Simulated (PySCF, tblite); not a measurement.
# C₇H₁₇O₅P: NMR shifts, part 1 of 2

Wanted: NMR shifts for C₇H₁₇O₅P (`COP(=O)(OC)OCCC[C@H](C)O`).

Programs: tblite 0.8.0 and PySCF 2.14.0, with routines of our own; each step states its level. All values are computed. Atoms count from 0.

**Experimental background.**

Supporting information or article, doi 10.1039/d3ra02293e reports, for a solution: ³¹P shift of P2 in DMSO-d6 against 85 % H3PO4 1.25 ppm.

The results are compared with them further down.

## 1. The system as given

30 atoms, charge 0, multiplicity 1; geometry from: force field, distance geometry or constructed start.

## 2. Optimising the geometry with GFN2-xTB

Job settings and geometry (Å):

```
{"job": {"kind": "relax", "xc": "GFN2-xTB", "basis": "xTB"}, "charge": 0, "multiplicity": 1}
C      3.723700    -2.309700     0.393700
O      3.722600    -1.049300    -0.257900
P      2.701000     0.046600     0.316100
O      2.805500     0.331600     1.774800
O      2.949700     1.318400    -0.637800
C      4.156300     2.021500    -0.444900
O      1.263500    -0.497100    -0.177200
C      0.134400     0.268500     0.204300
C     -1.106200    -0.365300    -0.418900
C     -2.375200     0.428200    -0.074600
C     -3.627200    -0.189500    -0.705300
C     -4.860900     0.657100    -0.421200
O     -3.828400    -1.487000    -0.149800
H      4.436800    -2.965000    -0.108600
H      4.014200    -2.189400     1.441300
H      2.723200    -2.759500     0.344400
H      4.180800     2.460300     0.560800
H      4.222000     2.823500    -1.179900
H      5.014200     1.355700    -0.572500
H      0.052900     0.274200     1.297500
H      0.252800     1.299300    -0.147200
H     -1.196700    -1.399100    -0.073200
H     -0.978000    -0.414300    -1.500300
H     -2.487500     0.451900     1.013800
H     -2.257500     1.465700    -0.422100
H     -3.495600    -0.294100    -1.783100
H     -5.045900     0.733900     0.655000
H     -5.748900     0.200700    -0.864000
H     -4.748400     1.669300    -0.830200
H     -4.608400    -1.870100    -0.580500
```

On the command line:

```sh
$ OMP_NUM_THREADS=2 python large_run.py task.json out
```

The driver reads the jobs from task.json and runs them one after another.

Log:

```text
step      E/eV     max force
  0   -1269.26689    1.448
  1   -1269.30863    1.098
  2   -1269.32255    0.200
  3   -1269.32975    0.211
  4   -1269.34177    0.281
  5   -1269.34591    0.159
  6   -1269.34982    0.100
  7   -1269.35109    0.089
  8   -1269.35424    0.088
  9   -1269.35506    0.087
 10   -1269.35663    0.101
 11   -1269.35840    0.101
 12   -1269.36087    0.117
 13   -1269.36337    0.103
 14   -1269.36524    0.070
 15   -1269.36643    0.077
 16   -1269.36744    0.071
 17   -1269.36841    0.087
 18   -1269.36941    0.081
 19   -1269.37041    0.063
 20   -1269.37145    0.072
 21   -1269.37261    0.080
 22   -1269.37394    0.084
 23   -1269.37540    0.088
 24   -1269.37694    0.083
 25   -1269.37850    0.100
 26   -1269.37996    0.085
 27   -1269.38132    0.070
 28   -1269.38263    0.078
 29   -1269.38390    0.069
 30   -1269.38525    0.063
 31   -1269.38660    0.067
 32   -1269.38781    0.066
 33   -1269.38873    0.060
 34   -1269.38935    0.048
 35   -1269.38977    0.043
 36   -1269.39013    0.033
 37   -1269.39046    0.034
 38   -1269.39075    0.043
 39   -1269.39101    0.037
 40   -1269.39128    0.033
 41   -1269.39156    0.034
 42   -1269.39187    0.040
 43   -1269.39225    0.045
 44   -1269.39262    0.035
 45   -1269.39304    0.035
 46   -1269.39352    0.050
 47   -1269.39396    0.050
 48   -1269.39436    0.038
 49   -1269.39475    0.037
 50   -1269.39519    0.044
 51   -1269.39569    0.048
 52   -1269.39624    0.046
 53   -1269.39676    0.044
 54   -1269.39722    0.034
 55   -1269.39764    0.036
 56   -1269.39804    0.036
 57   -1269.39846    0.045
 58   -1269.39887    0.048
 59   -1269.39931    0.050
 60   -1269.39985    0.044
 61   -1269.40032    0.046
 62   -1269.40065    0.039
 63   -1269.40089    0.026
 64   -1269.40105    0.030
 65   -1269.40123    0.035
 66   -1269.40145    0.039
 67   -1269.40170    0.035
 68   -1269.40194    0.030
 69   -1269.40215    0.031
 70   -1269.40234    0.032
 71   -1269.40255    0.029
 72   -1269.40277    0.028
 73   -1269.40297    0.031
 74   -1269.40314    0.032
 75   -1269.40332    0.026
 76   -1269.40352    0.026
 77   -1269.40373    0.029
 78   -1269.40392    0.029
 79   -1269.40407    0.023
 80   -1269.40420    0.020
```

Along the way:

| step | energy from step 0 (eV) | largest force (eV/Å) |
| --- | --- | --- |
| 0 | 0.0000 | 1.4482 |
| 1 | -0.0417 | 1.0983 |
| 2 | -0.0557 | 0.1994 |
| 3 | -0.0629 | 0.2110 |
| 4 | -0.0749 | 0.2814 |
| 5 | -0.0790 | 0.1591 |
| 6 | -0.0829 | 0.0994 |
| 7 | -0.0842 | 0.0889 |
| 8 | -0.0873 | 0.0878 |
| 14 | -0.0983 | 0.0706 |
| 20 | -0.1046 | 0.0715 |
| 26 | -0.1131 | 0.0849 |
| 32 | -0.1209 | 0.0653 |
| 38 | -0.1239 | 0.0432 |
| 45 | -0.1261 | 0.0352 |
| 51 | -0.1288 | 0.0482 |
| 57 | -0.1316 | 0.0456 |
| 63 | -0.1340 | 0.0266 |
| 69 | -0.1353 | 0.0318 |
| 76 | -0.1366 | 0.0264 |
| 77 | -0.1368 | 0.0291 |
| 78 | -0.1370 | 0.0293 |
| 79 | -0.1372 | 0.0231 |
| 80 | -0.1373 | 0.0199 |

Close pairs (by a distance rule), those that changed most:

| bond | before (Å) | after (Å) | change (Å) |
| --- | --- | --- | --- |
| P2–O6 | 1.614 | 1.588 | -0.026 |
| P2–O3 | 1.490 | 1.466 | -0.024 |
| C10–H25 | 1.091 | 1.104 | +0.013 |
| P2–O4 | 1.609 | 1.596 | -0.013 |
| C10–O12 | 1.426 | 1.414 | -0.011 |
| C11–H28 | 1.097 | 1.087 | -0.011 |
| O6–C7 | 1.417 | 1.426 | +0.009 |
| C9–H24 | 1.100 | 1.091 | -0.009 |

The end geometry stands in the next job.

## 3. Optimising the geometry at PBE0-D3(BJ)/def2-SVP

Job settings and geometry (Å):

```
{"job": {"xc": "PBE0", "basis": "def2-SVP", "d3": "d3bj", "grid": 1, "kind": "geom"}, "charge": 0, "multiplicity": 1}
C      3.706691    -2.348055     0.488085
O      3.620481    -1.194085    -0.331443
P      2.685586    -0.001926     0.171241
O      2.744989     0.281280     1.608215
O      3.113793     1.204422    -0.782263
C      4.206615     2.012919    -0.380645
O      1.262616    -0.401998    -0.408392
C      0.135245     0.332953     0.063218
C     -1.124237    -0.323160    -0.484406
C     -2.383620     0.434612    -0.071744
C     -3.643854    -0.203809    -0.662758
C     -4.878265     0.654801    -0.381008
O     -3.770579    -1.492235    -0.093181
H      4.661281    -2.824455     0.265912
H      3.661742    -2.065723     1.541556
H      2.888236    -3.032429     0.260454
H      4.255743     2.066877     0.708570
H      4.040131     3.006142    -0.797995
H      5.139739     1.600651    -0.768078
H      0.144990     0.336549     1.157592
H      0.213838     1.369156    -0.283194
H     -1.189076    -1.349494    -0.122950
H     -1.047085    -0.353749    -1.572828
H     -2.475265     0.424462     1.015189
H     -2.320636     1.472075    -0.403966
H     -3.517387    -0.300211    -1.755422
H     -5.028203     0.748396     0.692232
H     -5.766672     0.202468    -0.819399
H     -4.750610     1.646127    -0.807209
H     -4.597039    -1.885423    -0.392648
```

Log:

```text
step   0  E = -993.09063645  max force = 0.019400
step   1  E = -993.09344958  max force = 0.002478
step   2  E = -993.09355343  max force = 0.000834
step   3  E = -993.09358179  max force = 0.000381
step   4  E = -993.09361194  max force = 0.000747
step   5  E = -993.09364877  max force = 0.001014
step   6  E = -993.09368112  max force = 0.000595
step   7  E = -993.09369538  max force = 0.000101
optimisation converged
```

It took 75 s on 2 threads of AMD EPYC 9R45, shared host; peak memory 1.6 GiB.

Step by step:

| step | energy from step 0 (eV) | largest force component (eV/Å) |
| --- | --- | --- |
| 0 | 0.0000 | 0.9976 |
| 1 | -0.0765 | 0.1274 |
| 2 | -0.0794 | 0.0429 |
| 3 | -0.0801 | 0.0196 |
| 4 | -0.0810 | 0.0384 |
| 5 | -0.0820 | 0.0521 |
| 6 | -0.0828 | 0.0306 |
| 7 | -0.0832 | 0.0052 |

Distances of close pairs at the start and the end, largest changes first:

| bond | before (Å) | after (Å) | change (Å) |
| --- | --- | --- | --- |
| C11–H28 | 1.087 | 1.101 | +0.014 |
| C9–H23 | 1.091 | 1.105 | +0.014 |
| C11–H26 | 1.088 | 1.101 | +0.013 |
| C11–H27 | 1.089 | 1.102 | +0.013 |
| C7–C8 | 1.522 | 1.509 | -0.013 |
| P2–O3 | 1.466 | 1.479 | +0.013 |
| C9–H24 | 1.091 | 1.104 | +0.012 |
| C8–H22 | 1.092 | 1.103 | +0.012 |

The next job starts from the end point, and lists it.

| at the end point | value |
| --- | --- |
| point group (found at 0.08 Å tolerance) | C1 |
| rotational constants (GHz, main isotopes) | 1.475, 0.242, 0.221 |
| dipole moment (D) | 2.46 |

## 4. NMR shifts: GIAO PBE0/pcSseg-2

Job settings and geometry (Å):

```
{"job": {"kind": "nmr", "xc": "PBE0", "basis": "pcSseg-2", "pop": true}, "charge": 0, "multiplicity": 1}
C      3.535258    -2.343178     0.413431
O      3.453675    -1.114694    -0.290147
P      2.516287     0.049557     0.283800
O      2.589610     0.276920     1.743188
O      2.917140     1.293800    -0.641530
C      4.031946     2.095089    -0.289652
O      1.089802    -0.354308    -0.312478
C     -0.067423     0.398053     0.048927
C     -1.280862    -0.275913    -0.543179
C     -2.569821     0.457729    -0.210995
C     -3.807057    -0.221937    -0.774239
C     -5.079641     0.543870    -0.452396
O     -3.844172    -1.524943    -0.235425
H      4.450120    -2.851373     0.082290
H      3.581657    -2.168719     1.499543
H      2.664638    -2.977506     0.182831
H      4.075400     2.247831     0.799770
H      3.913180     3.063208    -0.793437
H      4.967340     1.623076    -0.629862
H     -0.135798     0.456064     1.148583
H      0.039302     1.427379    -0.337186
H     -1.342344    -1.309070    -0.169579
H     -1.150153    -0.340707    -1.636691
H     -2.689155     0.529774     0.884780
H     -2.532907     1.491588    -0.595078
H     -3.692375    -0.270898    -1.878891
H     -5.212571     0.619146     0.638002
H     -5.963354     0.033067    -0.868480
H     -5.055579     1.560118    -0.874564
H     -4.608739    -1.980313    -0.601127
```

Level: GIAO PBE0/pcSseg-2 NMR shielding, non-relativistic, gas phase.

Log:

```text
start: PBE on a coarse grid of 24162 points
cycle   1  E = -993.4427116606  dE =  1.776e+00  |g| = 1.620e+00  |ddm| = 3.803e+00
cycle   2  E = -991.7565604798  dE =  1.686e+00  |g| = 3.288e+00  |ddm| = 5.089e+00
cycle   3  E = -993.8498476739  dE = -2.093e+00  |g| = 5.957e-01  |ddm| = 4.462e+00
cycle   4  E = -993.9114412795  dE = -6.159e-02  |g| = 2.349e-01  |ddm| = 5.227e-01
cycle   5  E = -993.9192767321  dE = -7.835e-03  |g| = 9.533e-02  |ddm| = 1.784e-01
cycle   6  E = -993.9210079040  dE = -1.731e-03  |g| = 2.659e-02  |ddm| = 7.768e-02
cycle   7  E = -993.9211282387  dE = -1.203e-04  |g| = 9.004e-03  |ddm| = 2.088e-02
final grid: 218141 points
cycle   8  E = -993.9784483822  dE = -1.080e-02  |g| = 6.890e-02  |ddm| = 3.877e-01
cycle   9  E = -993.9775018326  dE =  9.465e-04  |g| = 1.015e-01  |ddm| = 9.848e-02
cycle  10  E = -993.9793098900  dE = -1.808e-03  |g| = 1.005e-02  |ddm| = 6.143e-02
cycle  11  E = -993.9793208260  dE = -1.094e-05  |g| = 6.632e-03  |ddm| = 9.673e-03
cycle  12  E = -993.9793276777  dE = -6.852e-06  |g| = 1.389e-03  |ddm| = 4.192e-03
cycle  13  E = -993.9793274255  dE =  2.522e-07  |g| = 3.068e-04  |ddm| = 1.243e-03
cycle  14  E = -993.9793272461  dE =  1.794e-07  |g| = 1.138e-04  |ddm| = 2.973e-04
cycle  15  E = -993.9793289841  dE = -1.738e-06  |g| = 2.928e-05  |ddm| = 1.245e-04
converged SCF energy = -993.9793289841

GIAO shielding tensors (ppm)
atom      isotropic    diamagn.    paramagn.     s11        s22        s33       span
  0 C      129.823     241.348    -111.525     99.704    105.574    184.190     84.486
  1 O      251.841     387.243    -135.402    169.426    248.074    338.024    168.597
  2 P      299.926     965.496    -665.570    227.832    229.125    442.821    214.989
  3 O      202.471     398.224    -195.753    187.729    199.968    219.716     31.987
  4 O      253.613     403.835    -150.223    175.251    247.164    338.423    163.172
  5 C      129.921     234.000    -104.079     99.639    105.391    184.734     85.095
  6 O      222.768     397.911    -175.144    156.558    197.238    314.507    157.949
  7 C      114.615     247.363    -132.748     81.936    100.429    161.481     79.544
  8 C      152.428     245.700     -93.272    130.286    156.293    170.706     40.420
  9 C      146.993     249.237    -102.243    132.619    140.099    168.262     35.643
 10 C      112.324     234.765    -122.441     92.356    103.972    140.644     48.289
 11 C      155.641     233.031     -77.390    135.169    146.741    185.014     49.845
 12 O      261.345     385.146    -123.801    234.407    251.955    297.673     63.266
 13 H       27.806      26.317       1.488     23.612     25.431     34.374     10.762
 14 H       27.213      28.809      -1.596     23.231     25.815     32.592      9.362
 15 H       27.747      31.964      -4.217     23.096     26.440     33.705     10.609
 16 H       27.218      26.798       0.421     23.028     25.892     32.735      9.707
 17 H       27.816      27.170       0.646     23.563     25.542     34.343     10.780
 18 H       27.798      24.596       3.202     23.313     25.723     34.357     11.044
 19 H       27.360      37.011      -9.651     21.800     28.593     31.689      9.889
 20 H       27.663      36.537      -8.875     21.771     29.289     31.928     10.157
 21 H       28.946      34.870      -5.924     23.143     31.410     32.286      9.143
 22 H       29.823      35.209      -5.385     24.820     31.041     33.609      8.788
 23 H       30.110      35.304      -5.194     25.388     31.347     33.596      8.208
 24 H       30.138      35.318      -5.181     24.587     31.683     34.143      9.556
 25 H       27.490      30.410      -2.919     25.235     26.168     31.069      5.834
 26 H       30.138      26.043       4.096     26.746     29.017     34.652      7.906
 27 H       30.192      23.479       6.714     26.446     27.718     36.414      9.968
 28 H       30.124      25.646       4.478     25.767     28.378     36.227     10.460
 29 H       30.909      30.460       0.448     22.126     27.261     43.339     21.214
```

Wall time 40 s (2 threads of AMD EPYC 9R45, shared host); peak memory 1.6 GiB.

The references, computed at this level on geometries of the same kind, shield at (ppm): ¹H TMS 31.25, ¹³C TMS 184.1, ¹⁷O H2O 328.2, ³¹P H3PO4 296.6. Their shielding less the atom's gives the shift. The references are single molecules in the gas phase, so shifts against H2O, NH3, PH3, H3PO4 or CFCl3 are not on the usual liquid scales and can be off by tens of ppm. Atoms listed in one row are averaged.

| atoms | environment | σ (ppm) | δ (ppm) | measured |
| --- | --- | --- | --- | --- |
| C10 | sp3 CH bonded to O | 112.3 | 71.8 | – |
| C7 | sp3 CH2 bonded to O | 114.6 | 69.5 | – |
| C0 | methyl carbon bonded to O | 129.8 | 54.3 | – |
| C5 | methyl carbon bonded to O | 129.9 | 54.2 | – |
| C9 | sp3 CH2 | 147.0 | 37.1 | – |
| C8 | sp3 CH2 | 152.4 | 31.7 | – |
| C11 | methyl carbon | 155.6 | 28.5 | – |
| H19 | hydrogen on an sp3 CH2 bonded to O | 27.36 | 3.88 | – |
| H25 | hydrogen on an sp3 CH bonded to O | 27.49 | 3.75 | – |
| H13, H14, H15 | hydrogen on a methyl carbon bonded to O | 27.59 | 3.66 | – |
| H16, H17, H18 | hydrogen on a methyl carbon bonded to O | 27.61 | 3.63 | – |
| H20 | hydrogen on an sp3 CH2 bonded to O | 27.66 | 3.58 | – |
| H21 | hydrogen on an sp3 CH2 | 28.95 | 2.30 | – |
| H22 | hydrogen on an sp3 CH2 | 29.82 | 1.42 | – |
| H23 | hydrogen on an sp3 CH2 | 30.11 | 1.13 | – |
| H24 | hydrogen on an sp3 CH2 | 30.14 | 1.11 | – |
| H26, H27, H28 | hydrogen on a methyl carbon | 30.15 | 1.09 | – |
| H29 | hydrogen on an alcohol oxygen | 30.91 | 0.34 | – |
| O3 | P=O oxygen | 202.5 | 125.7 | – |
| O6 | oxygen bonded to C, P | 222.8 | 105.4 | – |
| O1 | oxygen bonded to C, P | 251.8 | 76.3 | – |
| O4 | oxygen bonded to C, P | 253.6 | 74.5 | – |
| O12 | alcohol oxygen | 261.3 | 66.8 | – |
| P2 | phosphorus bonded to 4 O | 299.9 | -3.4 | 1.2 |

Measured values: solution, DMSO-d6; supporting information or article, doi 10.1039/d3ra02293e, against 85 % H3PO4.

Charges from the same density, by scheme (e):

| atoms | Mulliken | IAO | Hirshfeld | ESP fit |
| --- | --- | --- | --- | --- |
| C0 | 0.12 | -0.21 | -0.04 | -0.13 |
| O1 | -0.46 | -0.62 | -0.17 | -0.33 |
| P2 | 1.14 | 2.04 | 0.54 | 1.09 |
| O3 | -0.62 | -0.93 | -0.39 | -0.61 |
| O4 | -0.47 | -0.62 | -0.17 | -0.32 |
| C5 | 0.12 | -0.21 | -0.04 | -0.20 |
| O6 | -0.47 | -0.63 | -0.16 | -0.48 |
| C7 | 0.21 | -0.05 | 0.00 | 0.23 |
| C8 | -0.04 | -0.26 | -0.08 | 0.09 |
| C9 | -0.05 | -0.26 | -0.08 | -0.32 |
| C10 | 0.18 | 0.11 | 0.04 | 0.55 |
| C11 | -0.04 | -0.44 | -0.13 | -0.60 |
| O12 | -0.41 | -0.57 | -0.21 | -0.66 |

Mayer bond orders: C0–O1 0.86, O1–P2 1.08, P2–O3 1.92, P2–O4 1.07, O4–C5 0.86, P2–O6 1.09, O6–C7 0.85, C7–C8 0.94, C8–C9 0.95, C9–C10 0.94, C10–C11 0.97, C10–O12 0.96.

## 5. NMR shifts: GIAO KT3/pcSseg-2

The job, as its differences from that of step 4:

```diff
@@ -1,2 +1,2 @@
-{"job": {"kind": "nmr", "xc": "PBE0", "basis": "pcSseg-2", "pop": true}, "charge": 0, "multiplicity": 1}
+{"job": {"kind": "nmr", "xc": "KT3", "basis": "pcSseg-2", "pop": false}, "charge": 0, "multiplicity": 1}
 C      3.535258    -2.343178     0.413431
```

Method: GIAO KT3/pcSseg-2 NMR shielding, non-relativistic, gas phase.

Log:

```text
start: PBE on a coarse grid of 24162 points
cycle   1  E = -993.4429208547  dE =  1.776e+00  |g| = 1.620e+00  |ddm| = 3.803e+00
cycle   2  E = -991.7568574769  dE =  1.686e+00  |g| = 3.288e+00  |ddm| = 5.091e+00
cycle   3  E = -993.8501963990  dE = -2.093e+00  |g| = 5.953e-01  |ddm| = 4.464e+00
cycle   4  E = -993.9116881866  dE = -6.149e-02  |g| = 2.350e-01  |ddm| = 5.228e-01
cycle   5  E = -993.9195384239  dE = -7.850e-03  |g| = 9.532e-02  |ddm| = 1.786e-01
cycle   6  E = -993.9212671293  dE = -1.729e-03  |g| = 2.659e-02  |ddm| = 7.765e-02
cycle   7  E = -993.9213885514  dE = -1.214e-04  |g| = 8.998e-03  |ddm| = 2.087e-02
final grid: 218141 points
cycle   8  E = -1006.7766913928  dE = -4.000e-02  |g| = 2.667e-01  |ddm| = 1.700e+00
cycle   9  E = -1006.7542120023  dE =  2.248e-02  |g| = 4.253e-01  |ddm| = 4.675e-01
cycle  10  E = -1006.7858443048  dE = -3.163e-02  |g| = 6.740e-02  |ddm| = 3.501e-01
cycle  11  E = -1006.7863734401  dE = -5.291e-04  |g| = 3.025e-02  |ddm| = 6.108e-02
cycle  12  E = -1006.7865467402  dE = -1.733e-04  |g| = 5.701e-03  |ddm| = 2.272e-02
cycle  13  E = -1006.7865521401  dE = -5.400e-06  |g| = 1.802e-03  |ddm| = 5.877e-03
cycle  14  E = -1006.7865534479  dE = -1.308e-06  |g| = 8.138e-04  |ddm| = 1.799e-03
cycle  15  E = -1006.7865529934  dE =  4.545e-07  |g| = 1.096e-04  |ddm| = 6.820e-04
cycle  16  E = -1006.7865534112  dE = -4.179e-07  |g| = 4.970e-05  |ddm| = 2.058e-04
converged SCF energy = -1006.7865534112

GIAO shielding tensors (ppm)
atom      isotropic    diamagn.    paramagn.     s11        s22        s33       span
  0 C      126.484     240.577    -114.093     96.002    102.166    181.284     85.282
  1 O      240.158     387.220    -147.062    161.729    235.139    323.606    161.876
  2 P      325.744     968.377    -642.633    254.261    256.048    466.923    212.662
  3 O      197.818     399.768    -201.950    181.249    194.053    218.151     36.901
  4 O      241.779     404.674    -162.895    167.476    234.124    323.737    156.261
  5 C      126.581     232.701    -106.120     95.905    102.016    181.821     85.916
  6 O      212.229     399.167    -186.938    150.229    185.993    300.467    150.238
  7 C      111.316     249.650    -138.334     78.815     97.973    157.159     78.345
  8 C      148.825     247.816     -98.991    127.259    152.794    166.423     39.164
  9 C      144.384     250.284    -105.900    129.932    138.194    165.027     35.095
 10 C      108.428     235.776    -127.348     88.609    100.494    136.180     47.571
 11 C      153.089     234.029     -80.940    132.978    143.601    182.687     49.709
 12 O      249.970     384.565    -134.595    222.826    244.495    282.590     59.764
 13 H       27.917      25.365       2.552     23.912     25.566     34.273     10.361
 14 H       27.247      29.124      -1.877     23.470     25.690     32.581      9.112
 15 H       27.803      32.829      -5.026     23.298     26.405     33.708     10.410
 16 H       27.252      26.969       0.283     23.275     25.755     32.726      9.451
 17 H       27.930      27.025       0.904     23.873     25.650     34.266     10.393
 18 H       27.850      23.951       3.899     23.503     25.721     34.326     10.823
 19 H       27.387      38.136     -10.749     22.053     28.378     31.730      9.677
 20 H       27.700      37.453      -9.753     22.013     29.107     31.979      9.966
 21 H       29.047      35.837      -6.790     23.520     31.336     32.284      8.763
 22 H       29.910      35.820      -5.910     25.203     31.123     33.404      8.201
 23 H       30.196      36.216      -6.020     25.758     31.369     33.461      7.703
 24 H       30.168      35.716      -5.548     24.903     31.712     33.889      8.986
 25 H       27.413      30.186      -2.773     25.312     26.041     30.886      5.575
 26 H       30.294      26.347       3.946     27.110     29.273     34.497      7.387
 27 H       30.298      21.466       8.832     26.779     27.923     36.192      9.413
 28 H       30.155      25.777       4.377     25.981     28.470     36.013     10.032
 29 H       31.103      30.158       0.945     22.809     27.767     42.733     19.923
```

Run time: 20 s. Hardware: 2 threads of AMD EPYC 9R45, shared host; peak memory 1.2 GiB.

(Continued in part 2 of 2.)
